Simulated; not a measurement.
**Sc2FeS4 (I4_1/amd): magnetic orders compared**

Aim: compare the state of Sc2FeS4 (I4_1/amd) with parallel moments with one other state at the same geometry.

Method: DFT PBE+U (U_eff = 4 eV on Fe 3d), scalar-relativistic, plane waves, PAW.

## (1) The structure to begin with

Symmetry: I4_1/amd, No. 141, tetragonal system. The conventional cell has a = 7.514 Å, b = 7.514 Å, c = 10.572 Å, α = 90.00°, β = 90.00°, γ = 90.00°. Sc (site symmetry 2/m) has 6 S at 2.58 to 2.59 Å as nearest neighbours. Fe (site symmetry -4m2) is surrounded by 4 S at 2.41 Å. S (site symmetry m) is surrounded by 1 Fe at 2.41 Å and 3 Sc at 2.58 to 2.59 Å.

Coordinates:

```cif
data_structure
_symmetry_space_group_name_H-M 'P 1'
_symmetry_Int_Tables_number 1
_cell_length_a 7.5141
_cell_length_b 7.4948
_cell_length_c 7.4948
_cell_angle_alpha 60.171
_cell_angle_beta 59.914
_cell_angle_gamma 59.914
_cell_volume 298.45
loop_
_atom_site_label
_atom_site_type_symbol
_atom_site_fract_x
_atom_site_fract_y
_atom_site_fract_z
_atom_site_occupancy
Sc1 Sc 0.62500 0.62468 0.62532 1
Sc2 Sc 0.12500 0.62532 0.62468 1
Sc3 Sc 0.62468 0.62500 0.12500 1
Sc4 Sc 0.62532 0.12500 0.62500 1
Fe1 Fe 0.00000 0.00000 0.00000 1
Fe2 Fe 0.25000 0.25000 0.25000 1
S1 S 0.38274 0.38074 0.38014 1
S2 S 0.39362 0.86926 0.86986 1
S3 S 0.38074 0.38274 0.85638 1
S4 S 0.86926 0.39362 0.86726 1
S5 S 0.85638 0.38014 0.38074 1
S6 S 0.86726 0.86986 0.86926 1
S7 S 0.38014 0.85638 0.38274 1
S8 S 0.86986 0.86726 0.39362 1
```

An earlier run at PBE+U (U_eff = 4 eV on Fe 3d) left this cell at 21.318 Å³/atom and 0.00 GPa (4×4×4 mesh).

## (2) Coarse mesh, to find the state of the open shells

Input file input.yaml:

```yaml
crystal:
  lattice:
    - [0.0, 5.3133012106, 5.3133012106]
    - [5.2858456664, 0.0, 5.3133012106]
    - [5.2858456664, 5.3133012106, 0.0]
  atoms:
    - { symbol: Sc, position: [0.625, 0.6246818478, 0.6253181522] }
    - { symbol: Sc, position: [0.125, 0.6253181522, 0.6246818478] }
    - { symbol: Sc, position: [0.6246818478, 0.625, 0.125] }
    - { symbol: Sc, position: [0.6253181522, 0.125, 0.625] }
    - { symbol: Fe, position: [0.0, 0.0, 0.0], spin: 4.0 }
    - { symbol: Fe, position: [0.25, 0.25, 0.25], spin: -4.0 }
    - { symbol: S, position: [0.3827389193, 0.3807415314, 0.3801356283] }
    - { symbol: S, position: [0.393616079, 0.8692584686, 0.8698643717] }
    - { symbol: S, position: [0.3807415314, 0.3827389193, 0.856383921] }
    - { symbol: S, position: [0.8692584686, 0.393616079, 0.8672610807] }
    - { symbol: S, position: [0.856383921, 0.3801356283, 0.3807415314] }
    - { symbol: S, position: [0.8672610807, 0.8698643717, 0.8692584686] }
    - { symbol: S, position: [0.3801356283, 0.856383921, 0.3827389193] }
    - { symbol: S, position: [0.8698643717, 0.8672610807, 0.393616079] }
basis:
  ecutwfc: 420
  ecutrho_ratio: 4
kpoints:
  mp_grid: { grid: [3, 3, 3] }
hamiltonian:
  xc: pbe
  hubbard: { sites: [{ species: Fe, l: d, u_eff: 4.0 }] }
scf:
  occupations: { method: gaussian, width: 0.05 }
output:
  forces: true
  stress: true
  eigenvalues: true
  populations: true
  hubbard: { sites: [{ species: Fe, l: d }] }
magnetization:
  spin_polarized: true
```

Run with:

```
$ dft run input.yaml --threads 8 --pin off --max-ram 22528MiB --backend cpu --events-out ev --progress --plain --runs-dir out
```

The program printed:

```text
Warning: RAYON_NUM_THREADS=8 ignored (pool sized by the plan → 8); use --threads N
Sc: projections on atomic orbitals take those of the free atom [Ne] 3s2 3p6 3d1 4s2, of charge +0.00 (hamiltonian.pseudopotentials.projection_atoms); the dataset's partial waves leave at most 3.7e-7 of an orbital's norm unspanned inside its sphere
Fe: projections on atomic orbitals take those of the free atom [Ne] 3s2 3p6 3d6 4s2, of charge +0.00 (hamiltonian.pseudopotentials.projection_atoms); the dataset's partial waves leave at most 1.1e-6 of an orbital's norm unspanned inside its sphere
S: projections on atomic orbitals take those of the free atom [Ne] 3s2 3p4, of charge +0.00 (hamiltonian.pseudopotentials.projection_atoms); the dataset's partial waves leave at most 1.6e-7 of an orbital's norm unspanned inside its sphere
Engine: dft, aarch64-unknown-linux-gnu
Pseudopotentials: kind: paw
Pseudopotential: Sc, paw, valence charge 11, recommended cutoff 420 eV (normal), Sc.paw
Pseudopotential: Fe, paw, valence charge 16, recommended cutoff 420 eV (normal), Fe.paw
Pseudopotential: S, paw, valence charge 6, recommended cutoff 420 eV (normal), S.paw
Functional definition: PBE
  parameter kappa = 0.804
  parameter beta = 0.06672455060314922
  exchange = pbe_x(kappa = kappa, mu = beta*pi^2/3)
  correlation = pbe_c(beta = beta)
Crystal: 14 atoms, lattice volume = 298.451 Å³
Basis set: ecut = 420 eV, 5881 PW (Γ), exchange–correlation on 108×108×108 points (8 copies of the dense FFT grid, shifted against one another)
Bands: 80, of which v1, the nominal top of the filled ones, is band 62 counted from 1 (61 counted from 0)
Symmetry: 4 space group operations
Space group: F222 (ITA 22), of the structure as read, at distance tolerance 6.7e-5 Å
Magnetic group: BNS 98.161 (UNI 821), of the structure as read, at distance tolerance 6.7e-5 Å
k-points: 8 of 27 (time reversal used)
Non-local potential: Sc, projectors of the file, l = 0: 3, l = 1: 2, l = 2: 3, l = 3: 1
Non-local potential: Fe, projectors of the file, l = 0: 3, l = 1: 2, l = 2: 3, l = 3: 1
Non-local potential: S, projectors of the file, l = 0: 2, l = 1: 2, l = 2: 2
PAW form: soft (Blöchl's): semilocal exchange-correlation on the pseudo side does not see the compensation charge
PAW one-centre angular grid: Sc, 590 points (default); XC on 64 Gauss nodes
PAW one-centre angular grid: Fe, 590 points (default); XC on 64 Gauss nodes
PAW one-centre angular grid: S, 110 points (default); XC on 64 Gauss nodes
Initial density: superposition of atomic densities (chi_scale 0.1, normalization cell, long waves kept (reshape's long-wave potential 0.07 eV rms))
Starting moments: Σ|m| = 8 μB on 2 of 14 sites
Starting magnetic order: altermagnet, d-wave, planar spin-momentum locking; spin-degenerate planes through Γ normal to [0 1 -1], [1 0 0] of the run's lattice
Initial wavefunctions: pseudopotential atomic-orbital guess
Functional: x = pbe(κ = 0.804, μ = 0.2195149727645171), c = pbe(β = 0.06672455060314922)
SCF iter   1: F=—  HF=-24744.747454 eV  |F-HF|=—  |Δ(HF+E_count)|=         —  Δρ=5.17e-2 (↑5.17e-2 ↓5.17e-2)  dr2=7.37e1  dr2_m=1.84e0  M=0.000 μB ∫|m|=9.773 μB  β_m=1.00  ethr=3.10e-3  ⟨swp⟩=5.8  Hψ=4357  notcnv=0  defer=13
preconditioner: auto → Resta (q_TF=auto, 2.357 Å⁻¹)  ε∞=8.9  [insulator: Δε(μ)=0.074 eV  Ē_g=6.688 eV  σ=0.050 eV  W_gap=0.63  n_scr=58 (ndim 8)  ℏωp=18.7 eV  f_vac=0.000  D(μ)=9.77/eV (n_scr^D=64)  ε∞_Penn≈8.9]
spin=Collinear: Resta preconditioning applied to the charge; magnetization (m = ρ↑ − ρ↓) channel mixes plain (no charge-response kernel on spin).
SCF iter   2: F=—  HF=-24736.536761 eV  |F-HF|=—  |Δ(HF+E_count)|=    8.21e0  Δρ=2.73e-2 (↑2.73e-2 ↓2.72e-2)  dr2=6.96e0  dr2_m=1.01e0  M=0.000 μB ∫|m|=8.373 μB  β_m=0.30  ethr=3.10e-3  ⟨swp⟩=3.9  Hψ=2692  notcnv=0  defer=182
preconditioner: auto → Kerker (q_TF=auto, 2.357 Å⁻¹)  [metal: Δε(μ)=0.011 eV  Ē_g=7.331 eV  σ=0.050 eV  W_gap=0.13  n_scr=58 (ndim 8)  ℏωp=18.7 eV  f_vac=0.000  D(μ)=26.70/eV (n_scr^D=330)]
spin=Collinear: Kerker preconditioning applied to the charge; magnetization (m = ρ↑ − ρ↓) channel mixes plain (no charge-response kernel on spin).
SCF iter   3: F=—  HF=-24736.160834 eV  |F-HF|=—  |Δ(HF+E_count)|=   3.76e-1  Δρ=1.40e-2 (↑1.39e-2 ↓1.40e-2)  dr2=6.30e0  dr2_m=1.75e-1  M=-0.002 μB ∫|m|=8.848 μB  β_m=1.00  ethr=3.10e-3  ⟨swp⟩=2.4  Hψ=2118  notcnv=0  defer=152
SCF iter   4: F=—  HF=-24736.131165 eV  |F-HF|=—  |Δ(HF+E_count)|=   2.97e-2  Δρ=2.36e-2 (↑2.36e-2 ↓2.31e-2)  dr2=3.47e0  dr2_m=8.39e-1  M=0.012 μB ∫|m|=7.990 μB  β_m=0.30  ethr=3.10e-3  ⟨swp⟩=3.0  Hψ=2022  notcnv=0  defer=152
SCF iter   5: F=—  HF=-24736.211480 eV  |F-HF|=—  |Δ(HF+E_count)|=   8.03e-2  Δρ=1.29e-2 (↑1.20e-2 ↓1.29e-2)  dr2=8.04e-1  dr2_m=3.14e-1  M=-0.021 μB ∫|m|=8.098 μB  β_m=1.00  ethr=2.80e-3  ⟨swp⟩=2.0  Hψ=2088  notcnv=0  defer=152
SCF iter   6: F=—  HF=-24736.485298 eV  |F-HF|=—  |Δ(HF+E_count)|=   2.74e-1  Δρ=1.73e-2 (↑1.12e-2 ↓1.73e-2)  dr2=2.33e0  dr2_m=1.94e-1  M=0.115 μB ∫|m|=8.596 μB  β_m=1.00  ethr=6.48e-4  ⟨swp⟩=3.2  Hψ=2459  notcnv=0  defer=159
SCF iter   7: F=—  HF=-24736.344556 eV  |F-HF|=—  |Δ(HF+E_count)|=   1.41e-1  Δρ=6.90e-3 (↑6.90e-3 ↓5.21e-3)  dr2=3.52e-1  dr2_m=4.16e-2  M=0.015 μB ∫|m|=8.364 μB  β_m=0.30  ethr=6.48e-4  ⟨swp⟩=2.5  Hψ=2311  notcnv=0  defer=156
SCF iter   8: F=—  HF=-24736.395881 eV  |F-HF|=—  |Δ(HF+E_count)|=   5.13e-2  Δρ=8.47e-3 (↑6.40e-3 ↓8.47e-3)  dr2=1.15e-1  dr2_m=1.28e-1  M=-0.015 μB ∫|m|=8.130 μB  β_m=0.30  ethr=2.84e-4  ⟨swp⟩=3.0  Hψ=1831  notcnv=0  defer=156
SCF iter   9: F=—  HF=-24736.476945 eV  |F-HF|=—  |Δ(HF+E_count)|=   8.11e-2  Δρ=6.72e-3 (↑6.72e-3 ↓4.87e-3)  dr2=6.03e-2  dr2_m=7.17e-2  M=0.114 μB ∫|m|=8.169 μB  β_m=0.30  ethr=9.31e-5  ⟨swp⟩=2.6  Hψ=2551  notcnv=0  defer=157
SCF iter  10: F=—  HF=-24736.611059 eV  |F-HF|=—  |Δ(HF+E_count)|=   1.34e-1  Δρ=1.27e-2 (↑7.61e-3 ↓1.27e-2)  dr2=4.39e-1  dr2_m=1.79e-1  M=-0.294 μB ∫|m|=8.111 μB  β_m=0.30  ethr=4.86e-5  ⟨swp⟩=2.7  Hψ=2010  notcnv=0  defer=157
[... 4 lines left out ...]
spin-set hold released at iteration 13 (site moments contracting): the magnetisation degrees of freedom join the quasi-Newton model from the next iteration; the mixer history was flushed
[... 10 lines left out ...]
SCF 1 converged in 23 iterations: F = -24737.966294 eV  dr2 = 2.73e-8
Symmetry: 2 space group operations
k-points: 10 of 27 (time reversal used)
[... 1 line left out ...]
Starting moments: Σ|m| = 8 μB on 2 of 14 sites; this step starts from the density that it was given
[... 4 lines left out ...]
spin=Collinear: Resta preconditioning applied to the charge; magnetization (m = ρ↑ − ρ↓) channel mixes plain (no charge-response kernel on spin).
[... 9 lines left out ...]
SCF 2 converged in 10 iterations: F = -24738.486935 eV  dr2 = 1.86e-8
[... 3 lines left out ...]
spin=Collinear: Resta preconditioning applied to the charge; magnetization (m = ρ↑ − ρ↓) channel mixes plain (no charge-response kernel on spin).
[... 1 line left out ...]
SCF 3 converged in 2 iterations: F = -24738.486935 eV  dr2 = 7.39e-9
SCF converged after 2 iterations
Stability not told: the lowest value that the SCF's own minimisation read on its close, 6.2e-2 (residual 5.1e-3), is positive but too near zero to vouch for directions that it does not look along: no lower mode is shown, and none is ruled out
Magnetization: 0.0000 μB (62.0000 up, 62.0000 down)
Absolute magnetization: 7.9764 μB (∫|ρ↑−ρ↓|, with the PAW one-centre terms)
Spin contamination: 4.0262 ħ² per cell (⟨S²⟩ above its minimum at these occupations)
Per-site moments (μB) at R_I (Å): [(6.357777086571973e-5, 1.066281480384292), (6.357777086590795e-5, 1.0662814803842922), (6.366679900043898e-5, 1.066281480384292), (6.366679900079459e-5, 1.0662814803842922), (3.4804480758554077, 0.9944794872139856), (-3.481189038573387, 0.9944794872139856), (-0.015552355267478252, 0.9944794872139858), (0.015643995952922936, 0.9944794872139856), (-0.015552376488150325, 0.9944794872139856), (0.015643847865735576, 0.9944794872139856), (-0.0155523552674786, 0.9944794872139858), (0.01564399595292289, 0.9944794872139856), (-0.015552376488150128, 0.9944794872139856), (0.015643847865736017, 0.9944794872139856)]
Free energy (F): -24738.486935 eV
Harris-Foulkes:  -24738.486935 eV  (|F-HF|=3.80e-9)
Internal energy: -24738.486935 eV  (E = F + TS)
E sigma→0 (E₀):  -24738.486935 eV
Fermi energy:    7.149372 eV
--- Per-component energies (eV) ---
  E_band       = -1573.234782
  E_kinetic    = 2582.710361
  E_local      = -11436.991828  (includes V_loc(G=0)·N_el)
  E_nonlocal   = 1005.278366
  E_hartree    = 4462.624713
  E_xc         = -1429.464363
  E_vxc        = -1518.452196  (∫ρ·V_xc dr)
  E_hubbard    = 1.391771  (on-site DFT+U / exact-exchange correction)
  E_vhub       = -22.324884  (the Hubbard potential's part of the band-sum identity)
  E_paw        = -11362.769933  (= ΣΔE_a)
  E_vpaw       = -1108.707266  (= ΣTr[D̂ρ^β])
  E_aug_tail   = 0.001713  (compensation charges beyond the density's cutoff)
  E_ewald      = -8561.267735
  E_smearing   = -0.000000  (= −TS)
  E_closure    = 0.000000  (closes the sum)
  Σ components = -24738.486935   (vs F -24738.486935, Δ=0.00e0)
--- Forces (eV/Å), atoms counted from 1 ---
  atom   1  Sc    -0.01387531    -0.00149925     0.01384899
  atom   2  Sc    -0.01387531     0.00149925    -0.01384899
  atom   3  Sc     0.01387424     0.00149854     0.01384298
  atom   4  Sc     0.01387424    -0.00149854    -0.01384298
  atom   5  Fe    -0.00000876     0.00000000    -0.00000000
  atom   6  Fe     0.00000054    -0.00000000     0.00000000
  atom   7  S      0.02482860    -0.00334633    -0.02728487
  atom   8  S      0.00409832    -0.00037345     0.00014991
  atom   9  S     -0.02482273     0.00327882    -0.02733806
  atom  10  S     -0.00410216     0.00036472     0.00015893
  atom  11  S      0.02482860     0.00334633     0.02728487
  atom  12  S      0.00409832     0.00037345    -0.00014991
  atom  13  S     -0.02482273    -0.00327882     0.02733806
  atom  14  S     -0.00410216    -0.00036472    -0.00015893
  max |Σ_I F_I| component: 6.31e-6 eV/Å
--- Stress (GPa, compression-positive) ---
        0.122461       0.000000      -0.000000
        0.000000       0.008876      -0.000034
       -0.000000       0.000011      -0.095860
  P = ⅓ Tr σ = 0.0118 GPa (0.118 kbar)
--- Band table (eV; the first three rows and the last of 20) ---
[... 4 lines left out ...]
Occupation matrices written to <dir>
--- Löwdin populations: 14 sites ---
  site symbol       q [e]    m [muB]
     0     Sc     10.1337     0.0001
     1     Sc     10.1337     0.0001
     2     Sc     10.1337     0.0001
     3     Sc     10.1337     0.0001
     4     Fe     14.8882     3.6711
     5     Fe     14.8877    -3.6719
     6      S      6.6374    -0.0417
     7      S      6.6375     0.0418
     8      S      6.6374    -0.0417
     9      S      6.6375     0.0418
    10      S      6.6374    -0.0417
    11      S      6.6375     0.0418
    12      S      6.6374    -0.0417
    13      S      6.6375     0.0418
  spilling = 0.004755 (of n_electrons = 124.000000)
--- Occupation matrices: 2 shells (run DFT+U table (all-electron-ortho-atomic); ε = 2.00e-2, under-converged) ---
  Fe4 d_3D: site group D2 (222)
  Fe4 d_3D up     Tr n = 4.9675  λ = 0.991 0.993 0.993 0.994 0.997  [5× z2 0.20 (T2 0.60) A(0.40)]
  Fe4 d_3D dn     Tr n = 1.3100  λ = 0.043 0.074 0.103 0.107 0.982  [x2-y2 0.74 (E 1.00) A(1.00) | xz 1.00 (T2 1.00) B2(1.00) | 2× yz 0.50 (T2 1.00) B1(0.50) | z2 0.74 (E 1.00) A(1.00)]
  Fe5 d_3D: site group D2 (222)
  Fe5 d_3D up     Tr n = 1.3093  λ = 0.043 0.077 0.103 0.104 0.982  [x2-y2 0.75 (E 1.00) A(1.00) | yz 1.00 (T2 1.00) B1(1.00) | 2× xz 0.50 (T2 1.00) B2(0.50) | z2 0.75 (E 1.00) A(1.00)]
  Fe5 d_3D dn     Tr n = 4.9674  λ = 0.991 0.993 0.993 0.994 0.997  [5× z2 0.20 (T2 0.60) A(0.40)]
  Tr n, λ and their labels are of the run-group-symmetrised matrices; stabiliser: 4 of 16 elements of G0×{1,Θ} (closed), max defect 8.8e-4 at τ = 7.1e-3
```

Run time: 1.9 min. Hardware: 8 threads of Arm Neoverse V1, shared host; peak memory 2 GiB.

This gives: volume 21.318 Å³/atom, pressure 0.01 GPa, mesh gap 1.32 eV, moments in the atoms' spheres Fe 3.48, -3.48 μB.

[end of part 1 of 3]
